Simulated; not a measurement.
# TaO2: As on a Ta site, part 2 of 3

Aim: put As on a Ta site into a supercell of TaO2 (P4_2/mnm host), relax it, and see where its spin, its levels and any extra charge sit.

DFT PBE, scalar-relativistic, plane waves, PAW. The steps go on from the part before.

**4. The neutral defect**

The input, input.yaml:

```yaml
crystal:
  lattice:
    - [5.007146, -5.007146, -2.876101]
    - [-5.007146, -5.007146, 2.876101]
    - [-5.007146, 5.007146, -8.628303]
  atoms:
    - { symbol: As, position: [0.8683501169, 0.0311030298, 0.8853957665], spin: 0.2 }
    - { symbol: Ta, position: [0.6071237132, -0.0003646086, 0.6109654145] }
    - { symbol: Ta, position: [0.3721527923, 0.4990906187, 0.8725213558] }
    - { symbol: Ta, position: [0.3743826511, 0.0018812709, 0.3776084398] }
    - { symbol: Ta, position: [0.1418553672, -0.0116676411, 0.1338490853] }
    - { symbol: Ta, position: [0.1260716102, 0.5011902747, 0.6249883615] }
    - { symbol: Ta, position: [0.8744781544, 0.4969764452, 0.3764662882] }
    - { symbol: Ta, position: [0.6236369569, 0.500671541, 0.123612476] }
    - { symbol: Ta, position: [0.3770154507, 0.0009775632, 0.8751967654] }
    - { symbol: Ta, position: [0.1142352053, 0.0012165099, 0.6142585103] }
    - { symbol: Ta, position: [0.8672011452, -0.0022302629, 0.3687120161] }
    - { symbol: Ta, position: [0.8784392861, 0.5094472211, 0.878935371] }
    - { symbol: Ta, position: [0.6298160169, 0.5168945214, 0.6306006967] }
    - { symbol: Ta, position: [0.6379270624, 0.0008206256, 0.1347730432] }
    - { symbol: Ta, position: [0.3726499615, 0.4962502347, 0.3737989409] }
    - { symbol: Ta, position: [0.1237995839, 0.4901089905, 0.1236292154] }
    - { symbol: O, position: [0.6564786559, 0.0132948269, 0.9555189571], spin: 0.2 }
    - { symbol: O, position: [0.399955007, 0.0012317681, 0.6972103388] }
    - { symbol: O, position: [0.1597781043, 0.4869218804, 0.9453097199] }
    - { symbol: O, position: [0.1514601269, -0.0019661717, 0.4398587958] }
    - { symbol: O, position: [0.9166165233, -0.0026440319, 0.1940554247] }
    - { symbol: O, position: [0.9105041551, 0.5007026932, 0.6987689208] }
    - { symbol: O, position: [0.6567888701, 0.4982176244, 0.4444512551] }
    - { symbol: O, position: [0.4113814778, 0.4984132041, 0.1969042383] }
    - { symbol: O, position: [0.1161558273, 0.0071701605, 0.7935654633], spin: 0.2 }
    - { symbol: O, position: [0.8374078636, 0.0018476524, 0.5558873265] }
    - { symbol: O, position: [0.5932520344, 0.502036217, 0.8051169462] }
    - { symbol: O, position: [0.5844851037, -0.000569432, 0.3018934765] }
    - { symbol: O, position: [0.3452763418, 0.0005949529, 0.048234273] }
    - { symbol: O, position: [0.3377281646, 0.4975633559, 0.551365995] }
    - { symbol: O, position: [0.0847176898, 0.4951951268, 0.3010970093] }
    - { symbol: O, position: [0.840746092, 0.4935203096, 0.0561920255] }
    - { symbol: O, position: [0.967858377, 0.7760130938, 0.9646823594], spin: 0.2 }
    - { symbol: O, position: [0.6708332017, 0.7862861749, 0.677732341], spin: 0.2 }
    - { symbol: O, position: [0.4508815986, 0.2893644009, 0.9468194695] }
    - { symbol: O, position: [0.4385380848, 0.7830152346, 0.4426408337] }
    - { symbol: O, position: [0.2015125078, 0.7769992897, 0.1973579609] }
    - { symbol: O, position: [0.1989836857, 0.2862589072, 0.6931835325] }
    - { symbol: O, position: [0.9474436126, 0.2856379733, 0.4509488885] }
    - { symbol: O, position: [0.6908875118, 0.2876270216, 0.1959146193] }
    - { symbol: O, position: [0.3076507902, 0.7155372679, 0.8036537403] }
    - { symbol: O, position: [0.0518895915, 0.7135818642, 0.5512710461] }
    - { symbol: O, position: [0.8030051739, 0.7102961033, 0.3072224808] }
    - { symbol: O, position: [0.7905982505, 0.2022973909, 0.8022287833], spin: 0.2 }
    - { symbol: O, position: [0.5508069201, 0.2227645058, 0.5537335793] }
    - { symbol: O, position: [0.5496853363, 0.7132480406, 0.0499394837] }
    - { symbol: O, position: [0.3029266696, 0.2147370486, 0.3002951255] }
    - { symbol: O, position: [0.0519724582, 0.1993967302, 0.0543203566], spin: 0.2 }
magnetization:
  spin_polarized: true
basis:
  ecutwfc: 420
  fft_grid_basis: typed
kpoints:
  mp_grid: { grid: [2, 2, 2] }
hamiltonian:
  xc: pbe
  pseudopotentials: { kind: paw }
scf:
  occupations: { method: gaussian, width: 0.05 }
output:
  forces: true
  stress: false
  eigenvalues: true
  bader: true
  write_density: true
  volumetric_format: npy
  populations: true
```

Started as:

```
$ dft run input.yaml --threads 4 --pin off --max-ram 10240MiB --backend cpu --events-out ev --progress --plain --runs-dir out
```

Log:

```text
Warning: RAYON_NUM_THREADS=4 ignored (pool sized by the plan → 4); use --threads N
Engine: dft, aarch64-unknown-linux-gnu
Pseudopotentials: kind: paw
Pseudopotential: As, paw, valence charge 15, recommended cutoff 420 eV (normal), As.paw
Pseudopotential: Ta, paw, valence charge 13, recommended cutoff 420 eV (normal), Ta.paw
Pseudopotential: O, paw, valence charge 6, recommended cutoff 420 eV (normal), O.paw
Functional definition: PBE
  parameter kappa = 0.804
  parameter beta = 0.06672455060314922
  exchange = pbe_x(kappa = kappa, mu = beta*pi^2/3)
  correlation = pbe_c(beta = beta)
Crystal: 48 atoms, lattice volume = 576.866 Å³
Basis set: ecut = 420 eV, 11269 PW (Γ), exchange–correlation on 108×108×150 points (8 copies of the dense FFT grid, shifted against one another)
Bands: 250, of which v1, the nominal top of the filled ones, is band 201 counted from 1 (200 counted from 0)
Symmetry: 1 space group operations
Space group: P1 (ITA 1), of the structure as read, at distance tolerance 8.3e-5 Å
Magnetic group: BNS 1.1 (UNI 1), of the structure as read, at distance tolerance 8.3e-5 Å
k-points: 8
Non-local potential: As, projectors of the file, l = 0: 2, l = 1: 2, l = 2: 3, l = 3: 1
Non-local potential: Ta, projectors of the file, l = 0: 3, l = 1: 2, l = 2: 2, l = 3: 1
Non-local potential: O, projectors of the file, l = 0: 2, l = 1: 2, l = 2: 1
PAW form: soft (Blöchl's): semilocal exchange-correlation on the pseudo side does not see the compensation charge
PAW one-centre angular grid: As, 590 points (default); XC on 64 Gauss nodes
PAW one-centre angular grid: Ta, 590 points (default); XC on 64 Gauss nodes
PAW one-centre angular grid: O, 110 points (default); XC on 64 Gauss nodes
Initial density: superposition of atomic densities (chi_scale 0.1, normalization cell, long waves kept (reshape's long-wave potential 0.33 eV rms))
Starting moments: Σ|m| = 1.4 μB on 7 of 48 sites
Initial wavefunctions: pseudopotential atomic-orbital guess
Functional: x = pbe(κ = 0.804, μ = 0.2195149727645171), c = pbe(β = 0.06672455060314922)
SCF iter   1: F=—  HF=-172039.249072 eV  |F-HF|=—  |Δ(HF+E_count)|=         —  Δρ=3.75e-2 (↑3.75e-2 ↓3.34e-2)  dr2=7.27e1  dr2_m=1.56e-1  M=0.060 μB ∫|m|=0.260 μB  β_m=0.30  ethr=3.10e-3  ⟨swp⟩=6.0  Hψ=14863  notcnv=0  defer=315
Mixer restart at iter 1: flushing history
preconditioner: auto → Kerker (q_TF=auto, 2.569 Å⁻¹)  [metal: Δε(μ)=0.034 eV  Ē_g=11.138 eV  σ=0.050 eV  W_gap=0.36  n_scr=168 (ndim 8)  ℏωp=25.5 eV  f_vac=0.001  D(μ)=11.29/eV (n_scr^D=68)]
spin=Collinear: Kerker preconditioning applied to the charge; magnetization (m = ρ↑ − ρ↓) channel mixes plain (no charge-response kernel on spin).
SCF iter   2: F=—  HF=-172034.971938 eV  |F-HF|=—  |Δ(HF+E_count)|=    4.28e0  Δρ=2.40e-2 (↑2.40e-2 ↓2.27e-2)  dr2=3.10e1  dr2_m=9.29e-2  M=0.016 μB ∫|m|=0.168 μB  β_m=0.53  ethr=3.10e-3  ⟨swp⟩=2.0  Hψ=4732  notcnv=0  defer=603
[... 5 lines left out ...]
spin=Collinear: Resta preconditioning applied to the charge; magnetization (m = ρ↑ − ρ↓) channel mixes plain (no charge-response kernel on spin).
[... 8 lines left out ...]
SCF iter  15: F=—  HF=-172038.734388 eV  |F-HF|=—  |Δ(HF+E_count)|=   1.54e-6  Δρ=4.08e-6 (↑4.08e-6 ↓4.02e-6)  dr2=4.08e-7  dr2_m=2.76e-11  M=-0.000 μB ∫|m|=0.000 μB  β_m=0.79  ethr=3.54e-10  ⟨swp⟩=2.0  Hψ=5688  notcnv=0  defer=652
SCF iter  16: F=—  HF=-172038.734389 eV  |F-HF|=—  |Δ(HF+E_count)|=   3.56e-7  Δρ=1.68e-6 (↑1.67e-6 ↓1.68e-6)  dr2=1.10e-7  dr2_m=7.63e-12  M=-0.000 μB ∫|m|=0.000 μB  β_m=0.80  ethr=1.02e-10  ⟨swp⟩=2.0  Hψ=6038  notcnv=0  defer=652
SCF iter  17: F=-172038.734389 eV  HF=-172038.734389 eV  |F-HF|=3.46e-8  |Δ(HF+E_count)|=   1.29e-8  Δρ=9.95e-7 (↑9.87e-7 ↓9.95e-7)  dr2=4.31e-8  dr2_m=1.08e-12  M=-0.000 μB ∫|m|=0.000 μB  ethr=2.49e-11  ⟨swp⟩=11.0  Hψ=18467  notcnv=0
SCF 1 converged in 17 iterations: F = -172038.734389 eV  dr2 = 4.31e-8
WARN: the starting moments were not kept: the SCF closed with an absolute magnetisation of 7.2e-6 μB, where they sum to 1.4 μB in size (7 sites). That is at most 0.1 of that sum. Measured as dr2_m measures the in/out step, that magnetisation stands 1.5e-12 eV from none, at or under the dr2_threshold of 1.0e-7 eV: it is no larger than a step whose dr2_m would equal this threshold. The system may hold no moment; this SCF shows only that its start led to no more than that. To try another start: raise the starting moments (crystal.atoms[].spin, magnetization.per_species, magnetization.initial_magnetization, or on a non-collinear deck that types none of these the spinor_matrix: blocks that start its atoms; where the total moment is fixed, keep their sum and leave initial_magnetization as it is; typed ones take the place of any that the run laid by itself, positive ones on a crystal's lanthanoids without a Hubbard term where scf.initial_density.shell_occupations: [] is typed) or, if the notice of its spin-set hold's release reads "site moments contracting" or "site moments show no strong build", lengthen the hold (scf.mixing.spin_hold: { on: { confirm: 4 } }). Each may lead to a state that holds a moment. A second SCF, from the converged charge density, with the starting moments and any scf.initial_density.shell_occupations laid on it anew, would have followed, and was not run: the deck does not ask for one (magnetization.retry_lost_moments is false, the default). To let it run, set magnetization.retry_lost_moments: true and run the deck again, where that key's refused combinations let it; where memory then withholds it, that run's warning says so.
SCF converged after 17 iterations
Magnetization: -0.0000 μB (201.0000 up, 201.0000 down)
Absolute magnetization: 0.0000 μB (∫|ρ↑−ρ↓|, with the PAW one-centre terms)
Spin contamination: 0.0000 ħ² per cell (⟨S²⟩ above its minimum at these occupations)
Per-site moments (μB) at R_I (Å): [(-2.4436030985822125e-8, 0.7746000694884102), (8.865499197506138e-8, 0.8332152471045021), (3.577027252794733e-8, 0.8339931269409994), (-3.184509723918079e-7, 0.8339434869244291), (-4.132926857615058e-7, 0.8252189449510037), (-2.8280699972929565e-8, 0.8333888865444905), (-4.6492725473229817e-8, 0.8344424377217569), (-5.645918434280006e-8, 0.8317784543434811), (-1.9848405096003012e-8, 0.8020600086873745), (-1.0869677091916136e-7, 0.818516892678734), (-5.098576788504266e-7, 0.8410044545046033), (-5.7951541267198414e-8, 0.784484816979454), (5.487396624379012e-9, 0.7938270937063351), (-2.205260369795767e-7, 0.836203422519007), (2.0322306407306493e-8, 0.8224348022539606), (-7.394747216701956e-8, 0.8382039230343563), (6.400876046658002e-8, 0.8255694533502915), (1.1790941039873906e-8, 0.844027601347973), (9.14299958786229e-9, 0.8339931269409994), (8.83817102330927e-8, 0.8339434869244291), (6.440444671188875e-8, 0.8366215317046629), (5.491411725352609e-9, 0.8452148227610192), (-7.2385975559905324e-9, 0.834646966256352), (1.3248561788535235e-8, 0.8341873868550953), (3.8506453739462274e-8, 0.8020600086873745), (2.753983940514827e-8, 0.8339515954897131), (7.98153594450322e-9, 0.8429706881055143), (8.579782384699272e-8, 0.8350782973584997), (3.109054299548265e-8, 0.8322513942672709), (-2.782725757614869e-9, 0.8333888865444905), (4.162635087685292e-9, 0.8344424377217569), (1.586810455442337e-8, 0.8317784543434811), (6.809836270488015e-8, 0.784484816979454), (4.7140837447468874e-8, 0.7938270937063351), (-1.2866788982689352e-8, 0.8423989816359891), (1.444231852597317e-8, 0.8332152471045021), (6.288364929910234e-8, 0.8252189449510037), (-1.5891684075900355e-8, 0.8339020115908878), (-5.0954468608572603e-8, 0.842156301386687), (-6.496097135366518e-8, 0.8402297995771495), (-1.6942916407519007e-8, 0.833792634002155), (-2.2154093373008522e-8, 0.8412829803654622), (-3.182333710647448e-8, 0.8410044545046033), (1.0160731543217313e-7, 0.7746000694884102), (3.8897865425637234e-8, 0.8433655324736841), (-5.8736381738318846e-8, 0.8425999984963319), (3.102515554126385e-8, 0.8224348022539606), (9.496705282396202e-8, 0.7919443294682215)]
Free energy (F): -172038.734389 eV
Harris-Foulkes:  -172038.734389 eV  (|F-HF|=3.46e-8)
Internal energy: -172038.725049 eV  (E = F + TS)
E sigma→0 (E₀):  -172038.729719 eV
Entropy (-TS):   -0.009340 eV (-0.195 meV/atom)
Fermi energy:    13.136690 eV
--- Per-component energies (eV) ---
  E_band       = -2924.366078
  E_kinetic    = 11186.481764
  E_local      = -24193.246036  (includes V_loc(G=0)·N_el)
  E_nonlocal   = 1077.784618
  E_hartree    = 8875.395154
  E_xc         = -5706.534189
  E_vxc        = -6138.255548  (∫ρ·V_xc dr)
  E_paw        = -132846.369727  (= ΣΔE_a)
  E_vpaw       = -2608.003046  (= ΣTr[D̂ρ^β])
  E_aug_tail   = 0.082339  (compensation charges beyond the density's cutoff)
  E_ewald      = -30432.318972
  E_smearing   = -0.009340  (= −TS)
  E_closure    = 0.000000  (closes the sum)
  Σ components = -172038.734389   (vs F -172038.734389, Δ=0.00e0)
--- Forces (eV/Å), atoms counted from 1 ---
  atom   1  As     0.00135580    -0.01170112     0.00082389
  atom   2  Ta     0.00768334     0.00308479     0.02100674
  atom   3  Ta    -0.00842809    -0.00007611     0.00800274
  atom   4  Ta     0.00438982    -0.00554822    -0.00160744
  atom   5  Ta     0.00981749    -0.00950056    -0.00967320
  atom   6  Ta    -0.00289387     0.00386157    -0.00043276
  atom   7  Ta    -0.00504807    -0.00185364    -0.00616315
  atom   8  Ta    -0.00950883    -0.00749504     0.00973893
  atom   9  Ta    -0.01274809     0.01385994    -0.00304950
  atom  10  Ta    -0.00433219    -0.00360742     0.02766450
  atom  11  Ta     0.00366933     0.01169487    -0.00113428
  atom  12  Ta     0.00352098     0.00178926     0.00310617
  atom  13  Ta    -0.00449327    -0.00627701    -0.00490638
  atom  14  Ta    -0.00950280     0.00248616     0.00109965
  atom  15  Ta     0.01046211     0.00575341    -0.00633360
  atom  16  Ta    -0.00941685     0.00169787     0.00396661
  atom  17  O      0.00120979     0.00352798     0.00656797
  atom  18  O     -0.00648738     0.00731322    -0.00539019
  atom  19  O      0.00278412    -0.00056154    -0.00076968
  atom  20  O     -0.00383855     0.00127666    -0.00163968
  atom  21  O     -0.00111712     0.00169313    -0.00866083
  atom  22  O      0.00118641     0.00211547     0.00362793
  atom  23  O      0.00550831    -0.00122980     0.00395810
  atom  24  O      0.00331725     0.00012177    -0.00366216
  atom  25  O      0.01087333    -0.00736447    -0.00239821
  atom  26  O      0.00271498    -0.00743675    -0.01951877
  atom  27  O      0.00238474    -0.00367035     0.00128326
  atom  28  O     -0.00081658    -0.00359785     0.00496068
  atom  29  O     -0.00208672     0.00222794     0.00113767
  atom  30  O      0.00103043    -0.00330543     0.00267092
  atom  31  O     -0.00105015     0.00216562     0.00102390
  atom  32  O      0.00313719     0.00063602    -0.00534227
  atom  33  O     -0.00596904    -0.00175656    -0.00270071
  atom  34  O      0.00720577     0.00725843    -0.00821834
  atom  35  O      0.00003084    -0.00101715    -0.00176424
  atom  36  O     -0.00368254    -0.00350929    -0.00159449
  atom  37  O      0.00210812     0.00256892     0.00488315
  atom  38  O      0.00324736     0.00120053    -0.00711391
  atom  39  O     -0.00986377    -0.01038535    -0.00140685
  atom  40  O     -0.00183772    -0.00454275     0.00823964
  atom  41  O      0.00075946    -0.00143975    -0.00008450
  atom  42  O      0.01033680     0.00626866     0.00070580
  atom  43  O      0.00738069     0.00676929    -0.00730405
  atom  44  O     -0.00478666    -0.00289651    -0.00774279
  atom  45  O     -0.00214834     0.00151065     0.00053767
  atom  46  O      0.00668169     0.00715578    -0.00436084
  atom  47  O     -0.00704320    -0.00535860     0.00965431
  atom  48  O      0.00427960     0.00607493    -0.00172572
  max |Σ_I F_I| component: 3.83e-5 eV/Å
--- Band table (eV; the first three rows and the last of 16) ---
[... 4 lines left out ...]
--- Löwdin populations: 48 sites ---
  site symbol       q [e]    m [muB]
     0     As     13.7949    -0.0000
     1     Ta     11.4920     0.0000
     2     Ta     11.5788     0.0000
     3     Ta     11.7389    -0.0000
     4     Ta     11.4794    -0.0000
     5     Ta     11.5834    -0.0000
     6     Ta     11.5438    -0.0000
     7     Ta     11.5431    -0.0000
     8     Ta     11.3865    -0.0000
     9     Ta     11.4548    -0.0000
    10     Ta     11.6955    -0.0000
    11     Ta     11.5753    -0.0000
    12     Ta     11.5506     0.0000
    13     Ta     11.5791    -0.0000
    14     Ta     11.5680     0.0000
    15     Ta     11.5901    -0.0000
    16      O      6.6707     0.0000
    17      O      6.6856     0.0000
    18      O      6.6724     0.0000
    19      O      6.6609     0.0000
    20      O      6.6329     0.0000
    21      O      6.6763     0.0000
    22      O      6.6687    -0.0000
    23      O      6.6626     0.0000
    24      O      6.6288     0.0000
    25      O      6.6488     0.0000
    26      O      6.6700     0.0000
    27      O      6.6452     0.0000
    28      O      6.6746     0.0000
    29      O      6.6682    -0.0000
    30      O      6.6656     0.0000
    31      O      6.6682     0.0000
    32      O      6.6303     0.0000
    33      O      6.6513     0.0000
    34      O      6.6609    -0.0000
    35      O      6.6341     0.0000
    36      O      6.6363     0.0000
    37      O      6.6550    -0.0000
    38      O      6.6654    -0.0000
    39      O      6.6654    -0.0000
    40      O      6.6642    -0.0000
    41      O      6.6656    -0.0000
    42      O      6.6713    -0.0000
    43      O      6.7089     0.0000
    44      O      6.6732     0.0000
    45      O      6.6713    -0.0000
    46      O      6.6465     0.0000
    47      O      6.6864     0.0000
  spilling = 0.004129 (of n_electrons = 402.000000)
--- Bader charges: 48 sites ---
  site symbol  charge [e]  shift [e]    m [muB]
     0     As      1.7429     0.0065     0.0000
     1     Ta      2.5694     0.0035     0.0000
     2     Ta      2.4853     0.0034     0.0000
     3     Ta      2.2639     0.0032     0.0000
     4     Ta      2.6037     0.0040     0.0000
     5     Ta      2.4695     0.0033     0.0000
     6     Ta      2.5281     0.0034     0.0000
     7     Ta      2.5360     0.0034     0.0000
     8     Ta      2.7791     0.0052     0.0000
     9     Ta      2.6654     0.0044     0.0000
    10     Ta      2.3146     0.0030     0.0000
    11     Ta      2.4860     0.0036     0.0000
    12     Ta      2.5232     0.0036     0.0000
    13     Ta      2.4765     0.0035     0.0000
    14     Ta      2.5031     0.0035     0.0000
    15     Ta      2.4613     0.0032     0.0000
    16      O     -1.2080     0.0026     0.0000
    17      O     -1.2502     0.0014     0.0000
    18      O     -1.2497     0.0016     0.0000
    19      O     -1.2493     0.0019     0.0000
    20      O     -1.2140     0.0020     0.0000
    21      O     -1.2548     0.0016     0.0000
    22      O     -1.2446     0.0016     0.0000
    23      O     -1.2416     0.0017     0.0000
    24      O     -1.1541     0.0025     0.0000
    25      O     -1.2299     0.0017     0.0000
    26      O     -1.2517     0.0017     0.0000
    27      O     -1.2366     0.0022     0.0000
    28      O     -1.2456     0.0015     0.0000
    29      O     -1.2458     0.0016     0.0000
    30      O     -1.2425     0.0016     0.0000
    31      O     -1.2453     0.0016     0.0000
    32      O     -1.1594     0.0028     0.0000
    33      O     -1.1707     0.0022     0.0000
    34      O     -1.2403     0.0018     0.0000
    35      O     -1.2190     0.0022     0.0000
    36      O     -1.2157     0.0020     0.0000
    37      O     -1.2370     0.0018     0.0000
    38      O     -1.2484     0.0017     0.0000
    39      O     -1.2462     0.0016     0.0000
    40      O     -1.2446     0.0017     0.0000
    41      O     -1.2429     0.0016     0.0000
    42      O     -1.2524     0.0015     0.0000
    43      O     -1.2282     0.0030     0.0000
    44      O     -1.2359     0.0016     0.0000
    45      O     -1.2528     0.0016     0.0000
    46      O     -1.2317     0.0020     0.0000
    47      O     -1.2189     0.0030     0.0000
  estimated error of the sums over rays = 4.7e-4 e
```

Wall time 3.6 min (4 threads of Arm Neoverse V2, shared host); peak memory 3.7 GiB.

Density of the defect cell less that of the perfect one in a lattice plane of the grid's cell (edges 7.64 and 11.16 Å, at 0.013 of the third edge), which holds As and Ta and O.

Ten even steps from ' ' (-2.44 e/Å³) to '@' (14.70 e/Å³):
```
......................  ......  
..........................--@@..
..    ....................--==  
    ::::........................
....::..........................
......  ......  ......  ........
......................  ........
................................
..................::............
................................
................................
................................
................................
................................
................................
................................
..  ............................
..  ..............  ............
..  ............................
................................
```
Columns run along the first of these edges and rows up along the second, over one cell in 16 and 20 even steps from the bottom left corner. Atoms in the plane (fractional): As at (0.87, 0.89), Ta at (0.61, 0.61), Ta at (0.37, 0.38), Ta at (0.38, 0.88), Ta at (0.11, 0.61), Ta at (0.87, 0.37), Ta at (0.64, 0.13), O at (0.66, 0.96), O at (0.40, 0.70), O at (0.15, 0.44), O at (0.92, 0.19), O at (0.12, 0.79), O at (0.84, 0.56), O at (0.58, 0.30), O at (0.35, 0.05).

(Continued in part 3 of 3.)
